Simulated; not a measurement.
# SnSeO: from a guess to a relaxed structure, part 2 of 3

Where does this trial cell of SnSeO go when cell and atoms are let free?

DFT PBE, scalar-relativistic, plane waves, PAW.

## 3. Final relaxation

input.yaml

```yaml
crystal:
  lattice:
    - [4.3087795, 0.0, 0.0]
    - [-2.15438975, 3.7315125, 0.0]
    - [0.0, 0.0, 7.79274501]
  atoms:
    - { symbol: Sn, position: [0.66666667, 0.33333333, 0.75] }
    - { symbol: Sn, position: [0.33333333, 0.66666667, 0.25] }
    - { symbol: Se, position: [0.66666667, 0.33333333, 0.25] }
    - { symbol: Se, position: [0.33333333, 0.66666667, 0.75] }
    - { symbol: O, position: [0.0, 0.0, 0.5] }
    - { symbol: O, position: [0.0, 0.0, 0.0] }
basis:
  ecutwfc: 420
kpoints:
  mp_grid: { grid: [12, 12, 6] }
hamiltonian:
  xc: pbe
scf:
  occupations: { method: gaussian, width: 0.1 }
output:
  forces: true
  stress: true
  eigenvalues: true
  write_density: true
  write_potential: true
  elf: true
  volumetric_format: npy
relax:
  adjacent_minimum: "off"
  f_tol: 0.01
  max_steps: 80
  cell: { stress_tol: 0.05 }
```

Command:

```bash
dft run input.yaml --threads 1 --pin off --max-ram 2560MiB --backend cpu --events-out ev --progress --plain --runs-dir out
```

Standard output:

```text
Warning: RAYON_NUM_THREADS=1 ignored (pool sized by the plan → 1); use --threads N
Engine: dft, x86_64-unknown-linux-gnu
Pseudopotentials: kind: paw
Pseudopotential: Sn, paw, valence charge 14, recommended cutoff 420 eV (normal), Sn.paw
Pseudopotential: Se, paw, valence charge 16, recommended cutoff 420 eV (normal), Se.paw
Pseudopotential: O, paw, valence charge 6, recommended cutoff 420 eV (normal), O.paw
Functional definition: PBE
  parameter kappa = 0.804
  parameter beta = 0.06672455060314922
  exchange = pbe_x(kappa = kappa, mu = beta*pi^2/3)
  correlation = pbe_c(beta = beta)
Crystal: 6 atoms, lattice volume = 125.294 Å³
Basis set: ecut = 420 eV, 2385 PW (Γ), exchange–correlation on 60×60×108 points (8 copies of the dense FFT grid, shifted against one another)
Bands: 44, of which v1, the nominal top of the filled ones, is band 36 counted from 1 (35 counted from 0)
Symmetry: 24 space group operations
Space group: P63/mmc (ITA 194), of the structure as read, at distance tolerance 5.0e-5 Å
k-points: 76 of 864
Non-local potential: Sn, projectors of the file, l = 0: 2, l = 1: 2, l = 2: 2, l = 3: 2
Non-local potential: Se, projectors of the file, l = 0: 2, l = 1: 2, l = 2: 3, l = 3: 1
Non-local potential: O, projectors of the file, l = 0: 2, l = 1: 2, l = 2: 1
PAW form: soft (Blöchl's): semilocal exchange-correlation on the pseudo side does not see the compensation charge
PAW one-centre angular grid: Sn, 590 points (default); XC on 64 Gauss nodes
PAW one-centre angular grid: Se, 590 points (default); XC on 64 Gauss nodes
PAW one-centre angular grid: O, 110 points (default); XC on 64 Gauss nodes
Initial density: superposition of atomic densities (neutral atoms: chi_scale 0, normalization atom), corrected by the library's trained network
Initial wavefunctions: pseudopotential atomic-orbital guess
Functional: x = pbe(κ = 0.804, μ = 0.2195149727645171), c = pbe(β = 0.06672455060314922)
SCF iter   1: F=—  HF=-24113.268403 eV  |F-HF|=—  |Δ(HF+E_count)|=         —  Δρ=1.05e-2  dr2=1.26e-1  ethr=1.77e-3  ⟨swp⟩=7.3  Hψ=13804  notcnv=0  defer=10
preconditioner: auto → Kerker (q_TF=auto, 2.488 Å⁻¹)  [metal: Δε(μ)=0.009 eV  Ē_g=15.555 eV  σ=0.100 eV  W_gap=0.05  n_scr=36 (ndim 8)  ℏωp=23.9 eV  f_vac=0.005  D(μ)=6.94/eV (n_scr^D=66)]
SCF iter   2: F=—  HF=-24113.255898 eV  |F-HF|=—  |Δ(HF+E_count)|=   1.25e-2  Δρ=4.08e-3  dr2=2.52e-2  ethr=1.75e-4  ⟨swp⟩=1.1  Hψ=3956  notcnv=0  defer=16
SCF iter   3: F=—  HF=-24113.254074 eV  |F-HF|=—  |Δ(HF+E_count)|=   1.82e-3  Δρ=7.38e-4  dr2=6.20e-4  ethr=3.50e-5  ⟨swp⟩=1.6  Hψ=3271  notcnv=0  defer=16
SCF iter   4: F=—  HF=-24113.254102 eV  |F-HF|=—  |Δ(HF+E_count)|=   2.80e-5  Δρ=2.79e-4  dr2=1.58e-4  ethr=8.61e-7  ⟨swp⟩=2.0  Hψ=5113  notcnv=0  defer=16
SCF iter   5: F=—  HF=-24113.254142 eV  |F-HF|=—  |Δ(HF+E_count)|=   3.97e-5  Δρ=1.19e-4  dr2=1.86e-5  ethr=2.20e-7  ⟨swp⟩=2.0  Hψ=4168  notcnv=0  defer=16
SCF iter   6: F=—  HF=-24113.254144 eV  |F-HF|=—  |Δ(HF+E_count)|=   2.89e-6  Δρ=3.53e-5  dr2=1.55e-6  ethr=2.58e-8  ⟨swp⟩=2.0  Hψ=5180  notcnv=0  defer=16
SCF iter   7: F=—  HF=-24113.254144 eV  |F-HF|=—  |Δ(HF+E_count)|=   3.44e-7  Δρ=1.13e-5  dr2=2.49e-7  ethr=2.15e-9  ⟨swp⟩=2.0  Hψ=5543  notcnv=0  defer=16
SCF iter   8: F=-24113.254144 eV  HF=-24113.254144 eV  |F-HF|=5.62e-9  |Δ(HF+E_count)|=   7.53e-8  Δρ=5.37e-6  dr2=6.46e-8  ethr=1.39e-10  ⟨swp⟩=13.3  Hψ=23610  notcnv=0
SCF 1 converged in 8 iterations: F = -24113.254144 eV  dr2 = 6.46e-8
relax step   1: F+E_penalty+E_count = -24113.25414402 eV  Δ(F+E_penalty+E_count) = +0.000e0 eV  max|allowed force component| = 7.401e-17 eV/Å  Δτ_max = 0.0000 Å  P = +3.466 GPa  Ω = 125.294 Å³  (8 SCF iters, dr2 threshold 1.00e-7 eV, accepted)
Crystal: 6 atoms, lattice volume = 126.191 Å³
Basis set: ecut = 420 eV, 2491 PW (Γ), exchange–correlation on 60×60×108 points (8 copies of the dense FFT grid, shifted against one another)
Initial density: handed on by an earlier stage of this run
Initial wavefunctions: those handed on with the density
iter 1 solved again at ethr=5.76e-5 eV; its pass at ethr=3.10e-3 eV (dr2=4.14e-2 eV) is discarded
SCF iter   1: F=—  HF=-24113.952648 eV  |F-HF|=—  |Δ(HF+E_count)|=         —  Δρ=5.12e-3  dr2=4.15e-2  ethr=5.76e-5  ⟨swp⟩=2.0  Hψ=19271  notcnv=0
preconditioner: auto → Kerker (q_TF=auto, 2.485 Å⁻¹)  [metal: Δε(μ)=0.014 eV  Ē_g=15.344 eV  σ=0.100 eV  W_gap=0.08  n_scr=34 (ndim 8)  ℏωp=23.8 eV  f_vac=0.001  D(μ)=7.13/eV (n_scr^D=66)]
SCF iter   2: F=—  HF=-24113.948260 eV  |F-HF|=—  |Δ(HF+E_count)|=   4.39e-3  Δρ=2.76e-3  dr2=1.29e-2  ethr=5.76e-5  ⟨swp⟩=1.0  Hψ=3344  notcnv=0
SCF iter   3: F=—  HF=-24113.947022 eV  |F-HF|=—  |Δ(HF+E_count)|=   1.24e-3  Δρ=6.86e-4  dr2=7.85e-4  ethr=1.79e-5  ⟨swp⟩=2.3  Hψ=5635  notcnv=0
SCF iter   4: F=—  HF=-24113.946936 eV  |F-HF|=—  |Δ(HF+E_count)|=   8.55e-5  Δρ=3.28e-4  dr2=1.51e-4  ethr=1.09e-6  ⟨swp⟩=2.0  Hψ=5953  notcnv=0
SCF iter   5: F=—  HF=-24113.947020 eV  |F-HF|=—  |Δ(HF+E_count)|=   8.33e-5  Δρ=1.04e-4  dr2=2.15e-5  ethr=2.10e-7  ⟨swp⟩=2.0  Hψ=6045  notcnv=0
SCF iter   6: F=—  HF=-24113.947034 eV  |F-HF|=—  |Δ(HF+E_count)|=   1.38e-5  Δρ=3.88e-5  dr2=3.67e-6  ethr=2.99e-8  ⟨swp⟩=2.0  Hψ=4197  notcnv=0
SCF iter   7: F=-24113.947034 eV  HF=-24113.947035 eV  |F-HF|=2.36e-7  |Δ(HF+E_count)|=   1.14e-6  Δρ=1.46e-5  dr2=4.80e-7  ethr=8.33e-10  ⟨swp⟩=9.4  Hψ=28368  notcnv=0
SCF 2 converged in 7 iterations: F = -24113.947034 eV  dr2 = 4.80e-7
relax step   2: F+E_penalty+E_count = -24113.94703445 eV  Δ(F+E_penalty+E_count) = -6.929e-1 eV  max|allowed force component| = 1.866e-16 eV/Å  Δτ_max = 0.0000 Å  P = -0.731 GPa  Ω = 126.191 Å³  energy of the carried Pulay correction = -1.458e-3 eV  (7 SCF iters, dr2 threshold 6.00e-7 eV, accepted)
Crystal: 6 atoms, lattice volume = 121.922 Å³
Basis set: ecut = 420 eV, 2393 PW (Γ), exchange–correlation on 60×60×108 points (8 copies of the dense FFT grid, shifted against one another)
iter 1 solved again at ethr=2.49e-5 eV; its pass at ethr=3.10e-3 eV (dr2=1.79e-2 eV) is discarded
SCF iter   1: F=—  HF=-24114.373154 eV  |F-HF|=—  |Δ(HF+E_count)|=         —  Δρ=3.26e-3  dr2=1.79e-2  ethr=2.49e-5  ⟨swp⟩=1.4  Hψ=20467  notcnv=0
preconditioner: auto → Kerker (q_TF=auto, 2.499 Å⁻¹)  [metal: Δε(μ)=0.019 eV  Ē_g=15.362 eV  σ=0.100 eV  W_gap=0.11  n_scr=34 (ndim 8)  ℏωp=24.3 eV  f_vac=0.000  D(μ)=5.90/eV (n_scr^D=54)]
SCF iter   2: F=—  HF=-24114.370812 eV  |F-HF|=—  |Δ(HF+E_count)|=   2.34e-3  Δρ=1.81e-3  dr2=5.76e-3  ethr=2.49e-5  ⟨swp⟩=1.0  Hψ=3381  notcnv=0
SCF iter   3: F=—  HF=-24114.370060 eV  |F-HF|=—  |Δ(HF+E_count)|=   7.52e-4  Δρ=4.81e-4  dr2=3.52e-4  ethr=8.00e-6  ⟨swp⟩=2.1  Hψ=5887  notcnv=0
SCF iter   4: F=—  HF=-24114.369973 eV  |F-HF|=—  |Δ(HF+E_count)|=   8.74e-5  Δρ=2.47e-4  dr2=7.18e-5  ethr=4.89e-7  ⟨swp⟩=2.0  Hψ=6036  notcnv=0
SCF iter   5: F=—  HF=-24114.369995 eV  |F-HF|=—  |Δ(HF+E_count)|=   2.20e-5  Δρ=6.30e-5  dr2=5.53e-6  ethr=9.97e-8  ⟨swp⟩=2.0  Hψ=4073  notcnv=0
SCF iter   6: F=-24114.369999 eV  HF=-24114.369999 eV  |F-HF|=2.30e-7  |Δ(HF+E_count)|=   4.12e-6  Δρ=1.91e-5  dr2=5.80e-7  ethr=8.33e-10  ⟨swp⟩=11.0  Hψ=31683  notcnv=0
SCF 3 converged in 6 iterations: F = -24114.369999 eV  dr2 = 5.80e-7
relax step   3: F+E_penalty+E_count = -24114.36999888 eV  Δ(F+E_penalty+E_count) = -4.230e-1 eV  max|allowed force component| = 2.606e-16 eV/Å  Δτ_max = 0.0000 Å  P = -1.652 GPa  Ω = 121.922 Å³  energy of the carried Pulay correction = +4.392e-3 eV  (6 SCF iters, dr2 threshold 6.00e-7 eV, accepted)
[... from here on, the SCF cycles and remarks between the steps are left out ...]
relax step   4: F+E_penalty+E_count = -24114.74967060 eV  Δ(F+E_penalty+E_count) = -3.797e-1 eV  max|allowed force component| = 1.280e-16 eV/Å  Δτ_max = 0.0000 Å  P = -1.763 GPa  Ω = 116.696 Å³  energy of the carried Pulay correction = +1.189e-2 eV  (6 SCF iters, dr2 threshold 6.00e-7 eV, accepted)
relax step   5: F+E_penalty+E_count = -24115.06696208 eV  Δ(F+E_penalty+E_count) = -3.173e-1 eV  max|allowed force component| = 1.480e-16 eV/Å  Δτ_max = 0.0000 Å  P = -1.206 GPa  Ω = 111.242 Å³  energy of the carried Pulay correction = +2.009e-2 eV  (6 SCF iters, dr2 threshold 6.00e-7 eV, accepted)
relax step   6: F+E_penalty+E_count = -24115.23830946 eV  Δ(F+E_penalty+E_count) = -1.713e-1 eV  max|allowed force component| = 1.480e-16 eV/Å  Δτ_max = 0.0000 Å  P = +0.842 GPa  Ω = 105.718 Å³  energy of the carried Pulay correction = +2.881e-2 eV  (8 SCF iters, dr2 threshold 6.00e-7 eV, accepted)
relax step   7: F+E_penalty+E_count = -24115.26055194 eV  Δ(F+E_penalty+E_count) = -2.224e-2 eV  max|allowed force component| = 1.110e-16 eV/Å  Δτ_max = 0.0000 Å  P = +1.561 GPa  Ω = 104.017 Å³  energy of the carried Pulay correction = +3.154e-2 eV  (7 SCF iters, dr2 threshold 6.00e-7 eV, accepted)
relax step   8: F+E_penalty+E_count = -24115.26361267 eV  Δ(F+E_penalty+E_count) = -3.061e-3 eV  max|allowed force component| = 1.496e-16 eV/Å  Δτ_max = 0.0000 Å  P = -0.676 GPa  Ω = 107.017 Å³  energy of the carried Pulay correction = +2.661e-2 eV  (6 SCF iters, dr2 threshold 6.00e-7 eV, accepted)
relax step   9: F+E_penalty+E_count = -24115.26722638 eV  Δ(F+E_penalty+E_count) = -3.614e-3 eV  max|allowed force component| = 1.866e-16 eV/Å  Δτ_max = 0.0000 Å  P = +0.047 GPa  Ω = 106.018 Å³  energy of the carried Pulay correction = +2.824e-2 eV  (6 SCF iters, dr2 threshold 6.00e-7 eV, accepted)
relax step  10: F+E_penalty+E_count = -24115.26713646 eV  Δ(F+E_penalty+E_count) = +8.992e-5 eV  max|allowed force component| = 1.449e-16 eV/Å  Δτ_max = 0.0000 Å  P = +0.001 GPa  Ω = 106.078 Å³  energy of the carried Pulay correction = +2.814e-2 eV  (6 SCF iters, accepted)
relax step  11: F+E_penalty+E_count = -24115.29053469 eV  Δ(F+E_penalty+E_count) = -2.340e-2 eV  max|allowed force component| = 1.110e-16 eV/Å  Δτ_max = 0.0000 Å  P = +0.262 GPa  Ω = 106.078 Å³  stress off target by 5.10e-1 GPa  SCF on the basis re-selected at this cell (its energy is not comparable with the rows above)  (8 SCF iters)
relax step  12: F+E_penalty+E_count = -24115.29142578 eV  Δ(F+E_penalty+E_count) = -8.911e-4 eV  max|allowed force component| = 7.401e-17 eV/Å  Δτ_max = 0.0000 Å  P = +0.033 GPa  Ω = 106.319 Å³  energy of the carried Pulay correction = -4.954e-4 eV  (6 SCF iters, dr2 threshold 6.00e-7 eV, accepted)
iter 1 solved again at ethr=2.49e-7 eV; its pass at ethr=3.10e-3 eV (dr2=1.79e-4 eV) is discarded
SCF iter   1: F=—  HF=-24115.291741 eV  |F-HF|=—  |Δ(HF+E_count)|=         —  Δρ=2.00e-4  dr2=9.93e-7  ethr=2.49e-7  ⟨swp⟩=2.9  Hψ=20563  notcnv=0
preconditioner: auto → Kerker (q_TF=auto, 2.557 Å⁻¹)  [metal: Δε(μ)=0.020 eV  Ē_g=15.646 eV  σ=0.100 eV  W_gap=0.11  n_scr=22 (ndim 8)  ℏωp=26.0 eV  f_vac=0.000  D(μ)=4.18/eV (n_scr^D=22)]
SCF iter   2: F=—  HF=-24115.291928 eV  |F-HF|=—  |Δ(HF+E_count)|=   1.87e-4  Δρ=1.02e-4  dr2=2.83e-7  ethr=1.38e-9  ⟨swp⟩=2.0  Hψ=5216  notcnv=0
SCF iter   3: F=—  HF=-24115.292010 eV  |F-HF|=—  |Δ(HF+E_count)|=   8.24e-5  Δρ=6.84e-6  dr2=9.13e-9  ethr=3.93e-10  ⟨swp⟩=2.0  Hψ=4291  notcnv=0
SCF iter   4: F=—  HF=-24115.292010 eV  |F-HF|=—  |Δ(HF+E_count)|=   2.10e-7  Δρ=1.63e-6  dr2=2.78e-9  ethr=1.27e-11  ⟨swp⟩=2.5  Hψ=5989  notcnv=0
SCF iter   5: F=—  HF=-24115.292010 eV  |F-HF|=—  |Δ(HF+E_count)|=   3.54e-9  Δρ=5.13e-7  dr2=5.11e-10  ethr=3.86e-12  ⟨swp⟩=2.1  Hψ=5037  notcnv=0
SCF iter   6: F=-24115.292010 eV  HF=-24115.292010 eV  |F-HF|=1.09e-11  |Δ(HF+E_count)|=  5.82e-11  Δρ=2.45e-7  dr2=4.30e-11  ethr=1.00e-12  ⟨swp⟩=4.6  Hψ=16362  notcnv=0
SCF 13 converged in 6 iterations: F = -24115.292010 eV  dr2 = 4.30e-11
relax step  13: F+E_penalty+E_count = -24115.29201015 eV  Δ(F+E_penalty+E_count) = -5.844e-4 eV  max|allowed force component| = 7.401e-17 eV/Å  Δτ_max = 0.0000 Å  P = +0.040 GPa  Ω = 106.319 Å³  stress off target by 4.61e-2 GPa  SCF on the basis re-selected at this cell (its energy is not comparable with the rows above)  (6 SCF iters)
basis re-selected at this cell: Δ(F+E_penalty+E_count) = -5.844e-4 eV, ΔP = +0.007 GPa vs the last step (what re-selecting the basis moved, of the pressure what is left beyond the Pulay correction that the steps carried, after the strain that the cell walked since its last selection, with what the two solves' SCF thresholds leave and, on support functions, any second-order correction that the steps lacked; it is no measure of the basis error at this ecutwfc). This SCF's stress stands 4.61e-2 GPa from its target on what of the cell is left free (relax.cell.stress_tol is 5.00e-2 GPa) and its largest allowed force component is 7.40e-17 eV/Å (relax.f_tol is 1.00e-2 eV/Å): within both
SCF converged after 6 iterations
Free energy (F): -24115.292010 eV
Harris-Foulkes:  -24115.292010 eV  (|F-HF|=1.09e-11)
Internal energy: -24115.271115 eV  (E = F + TS)
E sigma→0 (E₀):  -24115.281562 eV
Entropy (-TS):   -0.020895 eV (-3.483 meV/atom)
Fermi energy:    10.069516 eV
--- Per-component energies (eV) ---
  E_band       = -856.950570
  E_kinetic    = 947.912024
  E_local      = -6477.090953  (includes V_loc(G=0)·N_el)
  E_nonlocal   = -1156.961212
  E_hartree    = 3372.807921
  E_xc         = -1117.585252
  E_vxc        = -572.092570  (∫ρ·V_xc dr)
  E_paw        = -12410.867383  (= ΣΔE_a)
  E_vpaw       = -344.337010  (= ΣTr[D̂ρ^β])
  E_aug_tail   = 0.003387  (compensation charges beyond the density's cutoff)
  E_ewald      = -7273.489645
  E_smearing   = -0.020895  (= −TS)
  E_closure    = 0.000000  (closes the sum)
  Σ components = -24115.292010   (vs F -24115.292010, Δ=0.00e0)
--- Forces (eV/Å), atoms counted from 1 ---
  atom   1  Sn     0.00000000    -0.00000000     0.00000000
  atom   2  Sn     0.00000000     0.00000000     0.00000000
  atom   3  Se    -0.00000000    -0.00000000     0.00000000
  atom   4  Se    -0.00000000     0.00000000     0.00000000
  atom   5  O     -0.00000000     0.00000000     0.00000000
  atom   6  O      0.00000000     0.00000000    -0.00000000
  max |Σ_I F_I| component: 9.25e-18 eV/Å
--- Stress (GPa, compression-positive) ---
        0.046055       0.000000       0.000000
        0.000000       0.046055       0.000000
        0.000000       0.000000       0.026814
  P = ⅓ Tr σ = 0.0396 GPa (0.396 kbar)
--- Band table (eV; the first three rows and the last of 76) ---
  k-point 0: bands = ["-38.1381", "-38.1381", "-38.1380", "-38.1380", "-38.0842", "-38.0842", "-38.0838", "-38.0838", "-38.0712", "-38.0712", "-11.5584", "-11.4906", "-11.4642", "-11.4642", "-11.4502", "-11.4502", "-11.4501", "-11.4501", "-11.4316", "-11.4316", "-6.3193", "-5.3484", "-3.7227", "-2.9203", "4.5764", "4.6463", "6.0661", "6.0661", "6.7503", "7.0633", "7.0633", "7.9115", "8.4999", "8.4999", "8.7654", "9.0262", "9.0262", "10.2043", "13.7499", "13.7499", "14.7006", "14.7006", "15.9424", "16.1928"]
  k-point 1: bands = ["-38.1381", "-38.1381", "-38.1380", "-38.1380", "-38.0842", "-38.0842", "-38.0838", "-38.0838", "-38.0712", "-38.0712", "-11.5526", "-11.4938", "-11.4658", "-11.4658", "-11.4533", "-11.4533", "-11.4463", "-11.4463", "-11.4308", "-11.4308", "-6.2606", "-5.4188", "-3.6861", "-3.0001", "4.1494", "5.5025", "5.9801", "6.1543", "6.1543", "7.0644", "7.0644", "8.4066", "8.4066", "8.7817", "8.9133", "8.9133", "8.9422", "10.1183", "13.8325", "13.8325", "14.5755", "14.5755", "14.6292", "16.6800"]
  k-point 2: bands = ["-38.1381", "-38.1381", "-38.1380", "-38.1380", "-38.0841", "-38.0841", "-38.0839", "-38.0839", "-38.0712", "-38.0712", "-11.5377", "-11.5036", "-11.4669", "-11.4669", "-11.4594", "-11.4594", "-11.4395", "-11.4395", "-11.4308", "-11.4308", "-6.0952", "-5.6081", "-3.5776", "-3.1912", "4.1085", "5.0749", "6.3990", "6.3990", "6.7192", "6.9878", "6.9878", "8.2848", "8.2848", "8.6458", "8.6458", "8.9473", "9.4798", "10.6893", "12.9826", "14.0199", "14.0199", "14.3904", "14.3904", "15.5379"]
  k-point 75: bands = ["-38.1381", "-38.1381", "-38.1381", "-38.1381", "-38.0840", "-38.0840", "-38.0840", "-38.0840", "-38.0711", "-38.0711", "-11.5065", "-11.5065", "-11.4616", "-11.4616", "-11.4536", "-11.4536", "-11.4488", "-11.4488", "-11.4388", "-11.4388", "-5.5415", "-5.5415", "-3.3401", "-3.3401", "1.6757", "1.6757", "5.6566", "5.6566", "8.2535", "8.2535", "8.3650", "8.3650", "9.3946", "9.3946", "9.4838", "9.4838", "12.0910", "12.0910", "12.0941", "12.0941", "14.2789", "14.2789", "16.9125", "16.9125"]
--- Relaxed structure (11 steps of the walk, 11 accepted, 2 SCFs on fresh bases) ---
  F+E_penalty+E_count = -24115.29201015 eV   max|allowed force component| = 7.401e-17 eV/Å   (the final SCF, on the basis selected at the relaxed cell)
  cell:  # Å, volume = 106.3194 Å³
    - [4.630508814884409, -1.7231120263013e-34, 0.0]
    - [-2.3152544074422043, 4.010138266137672, 0.0]
    - [0.0, 0.0, 5.72564752147431]
  atoms:
    - { symbol: Sn, position: [0.6666666666666665, 0.33333333333333326, 0.75] }
    - { symbol: Sn, position: [0.33333333333333326, 0.6666666666666665, 0.25] }
    - { symbol: Se, position: [0.6666666666666665, 0.33333333333333326, 0.25] }
    - { symbol: Se, position: [0.33333333333333326, 0.6666666666666665, 0.75] }
    - { symbol: O, position: [-3.853709895462145e-34, -1.6576957707544415e-34, 0.5] }
    - { symbol: O, position: [-3.652983823900184e-34, -2.5985501271285803e-35, 4.0761592388978615e-37] }
```

Run time: 4.6 min. Hardware: 1 thread of AMD EPYC 7B13 (Zen 3), shared host; peak memory 0.68 GiB.

Relaxation path:

```
step  energy from step 1 (eV/cell)  largest force component (eV/Å)  pressure (GPa)  volume (Å³)
   1                        0.0000                          0.0000            3.47       125.29
   2                       -0.6929                          0.0000           -0.73       126.19
   3                       -1.1159                          0.0000           -1.65       121.92
   4                       -1.4955                          0.0000           -1.76       116.70
   5                       -1.8128                          0.0000           -1.21       111.24
   6                       -1.9842                          0.0000            0.84       105.72
   7                       -2.0064                          0.0000            1.56       104.02
   8                       -2.0095                          0.0000           -0.68       107.02
   9                       -2.0131                          0.0000            0.05       106.02
  10                       -2.0130                          0.0000            0.00       106.08
  11                       -2.0364                          0.0000            0.26       106.08
  12                       -2.0373                          0.0000            0.03       106.32
  13                       -2.0379                          0.0000            0.04       106.32
```

Step 1 is the start. Steps 11, 13 each repeat the geometry before them on a plane-wave basis chosen anew, so the energy can jump there without any move.

|  | before | after | change |
| --- | --- | --- | --- |
| a (Å) | 4.309 | 4.631 | +7.5 % |
| b (Å) | 4.309 | 4.631 | +7.5 % |
| c (Å) | 7.793 | 5.726 | -26.5 % |
| volume (Å³/atom) | 20.88 | 17.72 | -15.1 % |
| shortest distance (Å) | 2.488 | 2.673 | +7.5 % |
| space group (0.01 Å) | P6_3/mmc | P6_3/mmc | same |

Forces and stress were held to the start's 24 operations: a distortion of lower symmetry was not tested.

Density in a lattice plane of the grid's cell (edges 4.63 and 5.73 Å, at 0.333 of the third edge), which holds Sn and Se.

Ten even steps from ' ' (0.07 e/Å³) to '@' (37.52 e/Å³):
```
                                        
                                        
                          ..            
                        ..::::..        
                      ..::----::        
                        ..::::..        
                                        
                                        
                                        
                                        
                                        
                                        
                                        
                        ::++==..        
                      ..++@@%%--        
                        ::++==..        
                          ..            
                                        
                                        
                                        
```
Columns run along the first of these edges and rows up along the second, over one cell in 20 and 20 even steps from the bottom left corner. Atoms in the plane (fractional): Sn at (0.67, 0.75), Se at (0.67, 0.25).

ELF in the same plane.

Ten even steps from '0' (0.00) to '9' (0.82):
```
00011000112333333210
11111111123333333221
21111112233321123332
33222233333100002333
33333333333100001333
33222233333100002333
21111112233321123332
11111111123333333221
00011000112333332210
00111100012455553210
00111100125788886421
11111111257999998742
21111112579998899864
32222224689864468975
32222224789741258986
32222224689864468975
21111112479998899864
11111111257999998742
00111100125788886421
00111100012455553210
```
Columns run along the first of these edges and rows up along the second, over one cell in 20 and 20 even steps from the bottom left corner. Atoms in the plane (fractional): Sn at (0.67, 0.75), Se at (0.67, 0.25).

Both are smooth fields of the valence electrons: close to the nuclei they are not physical.

The highest ELF values outside the cores: 0.84 in the shell around O, 0.6 Å from O; 0.83 in the shell around Se, 0.8 Å from Se; 0.82 on the Se–Sn line, 0.9 Å from Se.

[end of part 2 of 3]
